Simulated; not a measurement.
# Sr5P3ClO12: checks on the settings of a gradient run, part 2 of 2

More tests of how the quadrupolar parameters of Sr5P3ClO12 respond to changes of cell, atoms or settings. The cell is an entry of the Crystallography Open Database (COD). Its positions were relaxed in an earlier run. Planned: a check of magnetization; a check of grid with algorithm with beta with ndim.

DFT, PBE, plane-wave PAW, default files, scalar-relativistic, as far as a step names no other. Earlier steps stand in the parts before.

### Step 3. Trying other settings (kpoints.mp_grid.grid = [2, 2, 2], scf.mixing.algorithm = broyden, scf.mixing.beta = 0.3, scf.mixing.ndim = 8)

File input.yaml:

```yaml
crystal:
  lattice:
    - [9.859, 0.0, 0.0]
    - [-4.9295, 8.5381444559, 0.0]
    - [0.0, 0.0, 7.206]
  atoms:
    - { symbol: Sr, position: [0.3333333333, 0.6666666667, 0.0005447075] }
    - { symbol: Sr, position: [0.6666666667, 0.3333333333, 0.5005447075] }
    - { symbol: Sr, position: [0.6666666667, 0.3333333333, 0.9994552925] }
    - { symbol: Sr, position: [0.3333333333, 0.6666666667, 0.4994552925] }
    - { symbol: Sr, position: [0.0090509769, 0.2564719025, 0.25] }
    - { symbol: Sr, position: [0.7525790745, 0.0090509769, 0.75] }
    - { symbol: Sr, position: [0.7435280975, 0.7525790745, 0.25] }
    - { symbol: Sr, position: [0.9909490231, 0.7435280975, 0.75] }
    - { symbol: Sr, position: [0.2474209255, 0.9909490231, 0.25] }
    - { symbol: Sr, position: [0.2564719025, 0.2474209255, 0.75] }
    - { symbol: P, position: [0.4057250604, 0.37156099, 0.25] }
    - { symbol: P, position: [0.0341640704, 0.4057250604, 0.75] }
    - { symbol: P, position: [0.62843901, 0.0341640704, 0.25] }
    - { symbol: P, position: [0.5942749396, 0.62843901, 0.75] }
    - { symbol: P, position: [0.9658359296, 0.5942749396, 0.25] }
    - { symbol: P, position: [0.37156099, 0.9658359296, 0.75] }
    - { symbol: Cl, position: [0.0, 0.0, 0.5] }
    - { symbol: Cl, position: [0.0, 0.0, 0.0] }
    - { symbol: O, position: [0.334057249, 0.4807780986, 0.25] }
    - { symbol: O, position: [0.8532791504, 0.334057249, 0.75] }
    - { symbol: O, position: [0.5192219014, 0.8532791504, 0.25] }
    - { symbol: O, position: [0.665942751, 0.5192219014, 0.75] }
    - { symbol: O, position: [0.1467208496, 0.665942751, 0.25] }
    - { symbol: O, position: [0.4807780986, 0.1467208496, 0.75] }
    - { symbol: O, position: [0.5883339815, 0.4684952306, 0.25] }
    - { symbol: O, position: [0.1198387509, 0.5883339815, 0.75] }
    - { symbol: O, position: [0.5315047694, 0.1198387509, 0.25] }
    - { symbol: O, position: [0.4116660185, 0.5315047694, 0.75] }
    - { symbol: O, position: [0.8801612491, 0.4116660185, 0.25] }
    - { symbol: O, position: [0.4684952306, 0.8801612491, 0.75] }
    - { symbol: O, position: [0.3545636757, 0.2649188318, 0.0754804163] }
    - { symbol: O, position: [0.0896448439, 0.3545636757, 0.5754804163] }
    - { symbol: O, position: [0.7350811682, 0.0896448439, 0.0754804163] }
    - { symbol: O, position: [0.6454363243, 0.7350811682, 0.5754804163] }
    - { symbol: O, position: [0.9103551561, 0.6454363243, 0.0754804163] }
    - { symbol: O, position: [0.2649188318, 0.9103551561, 0.5754804163] }
    - { symbol: O, position: [0.6454363243, 0.7350811682, 0.9245195837] }
    - { symbol: O, position: [0.9103551561, 0.6454363243, 0.4245195837] }
    - { symbol: O, position: [0.2649188318, 0.9103551561, 0.9245195837] }
    - { symbol: O, position: [0.3545636757, 0.2649188318, 0.4245195837] }
    - { symbol: O, position: [0.0896448439, 0.3545636757, 0.9245195837] }
    - { symbol: O, position: [0.7350811682, 0.0896448439, 0.4245195837] }
kpoints:
  mp_grid: { grid: [2, 2, 2] }
scf:
  occupations: { method: fermi_dirac, width: 0.02 }
  mixing: { algorithm: broyden, beta: 0.3, ndim: 8 }
hamiltonian:
  xc: pbe
  pseudopotentials: { kind: paw }
output:
  forces: true
  stress: true
  populations: true
  efg:
    quadrupole_moments_barn: { Sr: 0.305, Cl: -0.08112, O: -0.02558 }
    contact_densities: true
```

Launch:

```
> dft run input.yaml --threads 4 --pin off --max-ram 8192MiB --backend cpu --events-out ev --progress --plain --runs-dir out
```

Log:

```text
Warning: RAYON_NUM_THREADS=4 ignored (pool sized by the plan → 4); use --threads N
Sr: output.efg is read without spin–orbit coupling, which moves field gradients at and beside such atoms by some per cent and up to a factor of two; PAW files take it under magnetization.noncollinear and magnetization.spin_orbit
Engine: dft, x86_64-unknown-linux-gnu
Pseudopotentials: kind: paw
Pseudopotential: Sr, paw, valence charge 10, recommended cutoff 420 eV (normal), Sr.paw
Pseudopotential: P, paw, valence charge 5, recommended cutoff 420 eV (normal), P.paw
Pseudopotential: Cl, paw, valence charge 7, recommended cutoff 420 eV (normal), Cl.paw
Pseudopotential: O, paw, valence charge 6, recommended cutoff 420 eV (normal), O.paw
Functional definition: PBE
  parameter kappa = 0.804
  parameter beta = 0.06672455060314922
  exchange = pbe_x(kappa = kappa, mu = beta*pi^2/3)
  correlation = pbe_c(beta = beta)
Crystal: 42 atoms, lattice volume = 606.584 Å³
Basis set: ecut = 420 eV, 11869 PW (Γ), exchange–correlation on 144×144×100 points (8 copies of the dense FFT grid, shifted against one another)
Bands: 186, of which v1, the nominal top of the filled ones, is band 144 counted from 1 (143 counted from 0)
Symmetry: 12 space group operations
Space group: P63/m (ITA 176), of the structure as read, at distance tolerance 8.5e-5 Å
k-points: 4 of 8
Non-local potential: Sr, projectors of the file, l = 0: 3, l = 1: 2, l = 2: 2
Non-local potential: P, projectors of the file, l = 0: 2, l = 1: 2, l = 2: 2
Non-local potential: Cl, projectors of the file, l = 0: 2, l = 1: 2, l = 2: 2
Non-local potential: O, projectors of the file, l = 0: 2, l = 1: 2, l = 2: 1
PAW form: soft (Blöchl's): semilocal exchange-correlation on the pseudo side does not see the compensation charge
PAW one-centre angular grid: Sr, 110 points (default); XC on 64 Gauss nodes
PAW one-centre angular grid: P, 110 points (default); XC on 64 Gauss nodes
PAW one-centre angular grid: Cl, 110 points (default); XC on 64 Gauss nodes
PAW one-centre angular grid: O, 110 points (default); XC on 64 Gauss nodes
Initial density: superposition of atomic densities (neutral atoms: chi_scale 0, normalization atom), corrected by the library's trained network
Initial wavefunctions: pseudopotential atomic-orbital guess
Functional: x = pbe(κ = 0.804, μ = 0.2195149727645171), c = pbe(β = 0.06672455060314922)
SCF iter   1: F=—  HF=-55815.813054 eV  |F-HF|=—  |Δ(HF+E_count)|=         —  Δρ=1.53e-3  dr2=1.27e-2  ethr=1.77e-3  ⟨swp⟩=10.2  Hψ=4594  notcnv=0  defer=60
preconditioner: auto → Resta (q_TF=auto, 2.410 Å⁻¹)  ε∞=3.4  [insulator: Δε(μ)=5.274 eV  Ē_g=16.001 eV  σ=0.020 eV  W_gap=1.00  n_scr=148 (ndim 8)  ℏωp=24.7 eV  f_vac=0.008  D(μ)=0.00/eV (n_scr^D=0)  ε∞_Penn≈3.4]
SCF iter   2: F=—  HF=-55815.818940 eV  |F-HF|=—  |Δ(HF+E_count)|=   5.89e-3  Δρ=1.01e-3  dr2=5.66e-3  ethr=4.41e-6  ⟨swp⟩=3.5  Hψ=1753  notcnv=0  defer=149  κ⁻¹=1.0e0(r=1)
SCF iter   3: F=—  HF=-55815.821133 eV  |F-HF|=—  |Δ(HF+E_count)|=   2.19e-3  Δρ=5.57e-4  dr2=1.77e-3  ethr=1.96e-6  ⟨swp⟩=2.0  Hψ=838  notcnv=0  defer=149  κ⁻¹=2.3e-1(r=2)
SCF iter   4: F=—  HF=-55815.822203 eV  |F-HF|=—  |Δ(HF+E_count)|=   1.07e-3  Δρ=1.88e-4  dr2=2.69e-4  ethr=6.15e-7  ⟨swp⟩=2.0  Hψ=929  notcnv=0  defer=149  κ⁻¹=2.8e-2(r=3)
SCF iter   5: F=—  HF=-55815.822262 eV  |F-HF|=—  |Δ(HF+E_count)|=   5.86e-5  Δρ=1.09e-4  dr2=5.49e-5  ethr=9.33e-8  ⟨swp⟩=2.0  Hψ=991  notcnv=0  defer=149  κ⁻¹=1.2e-3(r=4)
SCF iter   6: F=—  HF=-55815.821178 eV  |F-HF|=—  |Δ(HF+E_count)|=   1.08e-3  Δρ=2.77e-5  dr2=4.73e-6  ethr=1.91e-8  ⟨swp⟩=2.0  Hψ=1153  notcnv=0  defer=149  κ⁻¹=6.4e-5(r=5)
SCF iter   7: F=—  HF=-55815.821177 eV  |F-HF|=—  |Δ(HF+E_count)|=   1.37e-6  Δρ=1.87e-5  dr2=1.25e-6  ethr=1.64e-9  ⟨swp⟩=2.0  Hψ=1003  notcnv=0  defer=149  κ⁻¹=4.8e-5(r=6)
SCF iter   8: F=—  HF=-55815.821179 eV  |F-HF|=—  |Δ(HF+E_count)|=   2.18e-6  Δρ=7.15e-6  dr2=2.20e-7  ethr=4.33e-10  ⟨swp⟩=2.0  Hψ=1018  notcnv=0  defer=149  κ⁻¹=5.4e-6(r=7)
SCF iter   9: F=-55815.821179 eV  HF=-55815.821179 eV  |F-HF|=2.30e-8  |Δ(HF+E_count)|=   1.37e-7  Δρ=3.04e-6  dr2=5.67e-8  ethr=3.47e-11  ⟨swp⟩=21.2  Hψ=5601  notcnv=0
SCF 1 converged in 9 iterations: F = -55815.821179 eV  dr2 = 5.67e-8
SCF converged after 9 iterations
Stability not checked: this state was not tested for a lower state beside it, because the mixer in use, unlike msr1, does not test its closes by its own steps (another_mixer; see scf.mixing.algorithm and scf.lower_state_search)
Free energy (F): -55815.821179 eV
Harris-Foulkes:  -55815.821179 eV  (|F-HF|=2.30e-8)
Internal energy: -55815.821179 eV  (E = F + TS)
E sigma→0 (E₀):  -55815.821179 eV
Fermi energy:    8.833813 eV
--- Per-component energies (eV) ---
[... 14 lines left out ...]
--- Forces (eV/Å), atoms counted from 1 ---
  atom   1  Sr    -0.00000000     0.00000000     0.00038059
  atom   2  Sr     0.00000000    -0.00000000     0.00038059
  atom   3  Sr     0.00000000    -0.00000000    -0.00038059
  atom   4  Sr    -0.00000000     0.00000000    -0.00038059
  atom   5  Sr     0.00548232    -0.01316207     0.00000000
  atom   6  Sr     0.01413985    -0.00183320     0.00000000
[... 36 lines left out ...]
  max |Σ_I F_I| component: 1.13e-17 eV/Å
--- Stress (GPa, compression-positive) ---
        2.886201      -0.000001      -0.000000
        0.000001       2.886201       0.000000
       -0.000000       0.000000       2.489960
  P = ⅓ Tr σ = 2.7541 GPa (27.541 kbar)
--- PAW observables at the nuclei: V_zz in 10²¹ V/m², potentials from the cell's mean, atoms counted from 1 ---
  atom   1  Sr V_zz =    -2.669186   η = 0.0000   by run symmetry: allowed   C_q = -19.6849 MHz
            electrostatic potential = -5509.544773 V   contact ρ = 401062.406518 e/Å³
  atom   2  Sr V_zz =    -2.669186   η = 0.0000   by run symmetry: allowed   C_q = -19.6849 MHz
            electrostatic potential = -5509.544773 V   contact ρ = 401062.406518 e/Å³
  atom   3  Sr V_zz =    -2.669186   η = 0.0000   by run symmetry: allowed   C_q = -19.6849 MHz
            electrostatic potential = -5509.544773 V   contact ρ = 401062.406518 e/Å³
  atom   4  Sr V_zz =    -2.669186   η = 0.0000   by run symmetry: allowed   C_q = -19.6849 MHz
            electrostatic potential = -5509.544773 V   contact ρ = 401062.406518 e/Å³
  atom   5  Sr V_zz =    -6.159397   η = 0.3989   by run symmetry: allowed   C_q = -45.4247 MHz
            electrostatic potential = -5509.364779 V   contact ρ = 401062.742727 e/Å³
  atom   6  Sr V_zz =    -6.159397   η = 0.3989   by run symmetry: allowed   C_q = -45.4247 MHz
            electrostatic potential = -5509.364779 V   contact ρ = 401062.742730 e/Å³
  atom   7  Sr V_zz =    -6.159397   η = 0.3989   by run symmetry: allowed   C_q = -45.4247 MHz
            electrostatic potential = -5509.364779 V   contact ρ = 401062.742728 e/Å³
  atom   8  Sr V_zz =    -6.159397   η = 0.3989   by run symmetry: allowed   C_q = -45.4247 MHz
            electrostatic potential = -5509.364779 V   contact ρ = 401062.742727 e/Å³
  atom   9  Sr V_zz =    -6.159397   η = 0.3989   by run symmetry: allowed   C_q = -45.4247 MHz
            electrostatic potential = -5509.364779 V   contact ρ = 401062.742730 e/Å³
  atom  10  Sr V_zz =    -6.159397   η = 0.3989   by run symmetry: allowed   C_q = -45.4247 MHz
            electrostatic potential = -5509.364779 V   contact ρ = 401062.742728 e/Å³
  atom  11  P  V_zz =    +0.489944   η = 0.3915   by run symmetry: allowed
            electrostatic potential = -1491.880948 V   contact ρ = 16008.121384 e/Å³
  atom  12  P  V_zz =    +0.489944   η = 0.3915   by run symmetry: allowed
            electrostatic potential = -1491.880948 V   contact ρ = 16008.121379 e/Å³
  atom  13  P  V_zz =    +0.489944   η = 0.3915   by run symmetry: allowed
            electrostatic potential = -1491.880948 V   contact ρ = 16008.121371 e/Å³
  atom  14  P  V_zz =    +0.489944   η = 0.3915   by run symmetry: allowed
            electrostatic potential = -1491.880948 V   contact ρ = 16008.121384 e/Å³
  atom  15  P  V_zz =    +0.489944   η = 0.3915   by run symmetry: allowed
            electrostatic potential = -1491.880948 V   contact ρ = 16008.121379 e/Å³
  atom  16  P  V_zz =    +0.489944   η = 0.3915   by run symmetry: allowed
            electrostatic potential = -1491.880948 V   contact ρ = 16008.121371 e/Å³
  atom  17  Cl V_zz =    +3.440128   η = 0.0000   by run symmetry: allowed   C_q = -6.7477 MHz
            electrostatic potential = -1777.728512 V   contact ρ = 24093.157420 e/Å³
  atom  18  Cl V_zz =    +3.440128   η = 0.0000   by run symmetry: allowed   C_q = -6.7477 MHz
            electrostatic potential = -1777.728512 V   contact ρ = 24093.157420 e/Å³
  atom  19  O  V_zz =    +8.424986   η = 0.2056   by run symmetry: allowed   C_q = -5.2110 MHz
            electrostatic potential = -623.162431 V   contact ρ = 2156.305582 e/Å³
  atom  20  O  V_zz =    +8.424986   η = 0.2056   by run symmetry: allowed   C_q = -5.2110 MHz
            electrostatic potential = -623.162431 V   contact ρ = 2156.305582 e/Å³
  atom  21  O  V_zz =    +8.424986   η = 0.2056   by run symmetry: allowed   C_q = -5.2110 MHz
            electrostatic potential = -623.162431 V   contact ρ = 2156.305582 e/Å³
  atom  22  O  V_zz =    +8.424986   η = 0.2056   by run symmetry: allowed   C_q = -5.2110 MHz
            electrostatic potential = -623.162431 V   contact ρ = 2156.305582 e/Å³
  atom  23  O  V_zz =    +8.424986   η = 0.2056   by run symmetry: allowed   C_q = -5.2110 MHz
            electrostatic potential = -623.162431 V   contact ρ = 2156.305582 e/Å³
  atom  24  O  V_zz =    +8.424986   η = 0.2056   by run symmetry: allowed   C_q = -5.2110 MHz
            electrostatic potential = -623.162431 V   contact ρ = 2156.305582 e/Å³
  atom  25  O  V_zz =    +7.867568   η = 0.1364   by run symmetry: allowed   C_q = -4.8663 MHz
            electrostatic potential = -623.296417 V   contact ρ = 2156.344637 e/Å³
  atom  26  O  V_zz =    +7.867568   η = 0.1364   by run symmetry: allowed   C_q = -4.8663 MHz
            electrostatic potential = -623.296417 V   contact ρ = 2156.344637 e/Å³
  atom  27  O  V_zz =    +7.867568   η = 0.1364   by run symmetry: allowed   C_q = -4.8663 MHz
            electrostatic potential = -623.296417 V   contact ρ = 2156.344637 e/Å³
  atom  28  O  V_zz =    +7.867568   η = 0.1364   by run symmetry: allowed   C_q = -4.8663 MHz
            electrostatic potential = -623.296417 V   contact ρ = 2156.344637 e/Å³
  atom  29  O  V_zz =    +7.867568   η = 0.1364   by run symmetry: allowed   C_q = -4.8663 MHz
            electrostatic potential = -623.296417 V   contact ρ = 2156.344637 e/Å³
  atom  30  O  V_zz =    +7.867568   η = 0.1364   by run symmetry: allowed   C_q = -4.8663 MHz
            electrostatic potential = -623.296417 V   contact ρ = 2156.344637 e/Å³
  atom  31  O  V_zz =    +7.946511   η = 0.1186   by run symmetry: allowed   C_q = -4.9151 MHz
            electrostatic potential = -623.452999 V   contact ρ = 2156.570075 e/Å³
  atom  32  O  V_zz =    +7.946511   η = 0.1186   by run symmetry: allowed   C_q = -4.9151 MHz
            electrostatic potential = -623.452999 V   contact ρ = 2156.570075 e/Å³
  atom  33  O  V_zz =    +7.946511   η = 0.1186   by run symmetry: allowed   C_q = -4.9151 MHz
            electrostatic potential = -623.452999 V   contact ρ = 2156.570075 e/Å³
  atom  34  O  V_zz =    +7.946511   η = 0.1186   by run symmetry: allowed   C_q = -4.9151 MHz
            electrostatic potential = -623.452999 V   contact ρ = 2156.570075 e/Å³
  atom  35  O  V_zz =    +7.946511   η = 0.1186   by run symmetry: allowed   C_q = -4.9151 MHz
            electrostatic potential = -623.452999 V   contact ρ = 2156.570075 e/Å³
  atom  36  O  V_zz =    +7.946511   η = 0.1186   by run symmetry: allowed   C_q = -4.9151 MHz
            electrostatic potential = -623.452999 V   contact ρ = 2156.570075 e/Å³
  atom  37  O  V_zz =    +7.946511   η = 0.1186   by run symmetry: allowed   C_q = -4.9151 MHz
            electrostatic potential = -623.452999 V   contact ρ = 2156.570075 e/Å³
  atom  38  O  V_zz =    +7.946511   η = 0.1186   by run symmetry: allowed   C_q = -4.9151 MHz
            electrostatic potential = -623.452999 V   contact ρ = 2156.570075 e/Å³
  atom  39  O  V_zz =    +7.946511   η = 0.1186   by run symmetry: allowed   C_q = -4.9151 MHz
            electrostatic potential = -623.452999 V   contact ρ = 2156.570075 e/Å³
  atom  40  O  V_zz =    +7.946511   η = 0.1186   by run symmetry: allowed   C_q = -4.9151 MHz
            electrostatic potential = -623.452999 V   contact ρ = 2156.570075 e/Å³
  atom  41  O  V_zz =    +7.946511   η = 0.1186   by run symmetry: allowed   C_q = -4.9151 MHz
            electrostatic potential = -623.452999 V   contact ρ = 2156.570075 e/Å³
  atom  42  O  V_zz =    +7.946511   η = 0.1186   by run symmetry: allowed   C_q = -4.9151 MHz
            electrostatic potential = -623.452999 V   contact ρ = 2156.570075 e/Å³
--- Band table (eV) ---
[... 4 lines left out ...]
--- Löwdin populations: 42 sites ---
  site symbol       q [e]
[... 42 lines left out ...]
  spilling = 0.014894 (of n_electrons = 288.000000)
```

Run time: 9.5 s. Hardware: 4 threads of an x86-64 CPU, shared host; peak memory 2.1 GiB.

At the end: gap on the mesh 5.28 eV, largest force 0.014 eV/Å, pressure 2.8 GPa.

Beside the values of step 1 (V_zz in 10²¹ V/m²):

```tsv
site	atoms	V_zz, PBE relaxed	V_zz, new settings	η, PBE relaxed	η, new settings
Sr1	1, 2, 3, …	-2.67	-2.67	0.00	0.00
Sr5	5, 6, 7, …	-6.14	-6.16	0.40	0.40
P	11, 12, 13, …	0.49	0.49	0.38	0.39
Cl	17, 18	3.51	3.44	0.00	0.00
O19	19, 20, 21, …	8.42	8.42	0.21	0.21
O25	25, 26, 27, …	7.87	7.87	0.14	0.14
O31	31, 32, 33, …	7.95	7.95	0.12	0.12
```

The sizes of the gradients above 0.15 moved by 0.0 % in the median, 2.0 % at the site that moves most (small gradients counted from 0.15; Cl, 3.509 to 3.440). The free energy moved by +0.2 meV/atom. These settings are under the usual standard, though here the error is small.

### Step 4. Summary of results

This closing draws on all 2 parts.

| quantity | value |
| --- | --- |
| state (step 1) | gap on the mesh 5.29 eV, largest force 0.012 eV/Å, pressure 2.8 GPa |
| V_zz by site, step 1 (10²¹ V/m²) | Sr1 -2.67, Sr5 -6.14, P 0.49, Cl 3.51, O19 8.42, O25 7.87, O31 7.95 |
| largest C_Q in size, step 1 | 45.3 MHz, ⁸⁷Sr at Sr5 |
| step 2 (magnetization = spin_polarized: true) against step 1 | less than 0.1 % at any site |
| step 3 (kpoints.mp_grid.grid = [2, 2, 2], scf.mixing.algorithm = broyden, scf.mixing.beta = 0.3, scf.mixing.ndim = 8) against step 1 | 0.0 % in the median, 2.0 % at the site that moves most (small gradients counted from 0.15; Cl, 3.509 to 3.440); coarse settings |

The largest gradient sits at O19 (1 P at 1.56 Å; also 3 Sr at 2.57–2.84 Å). The program warns that gradients near heavy atoms lack spin–orbit coupling.

The gaps are Kohn-Sham values of a semilocal functional, not quasiparticle or optical gaps. Such gaps usually fall short of the measured ones.
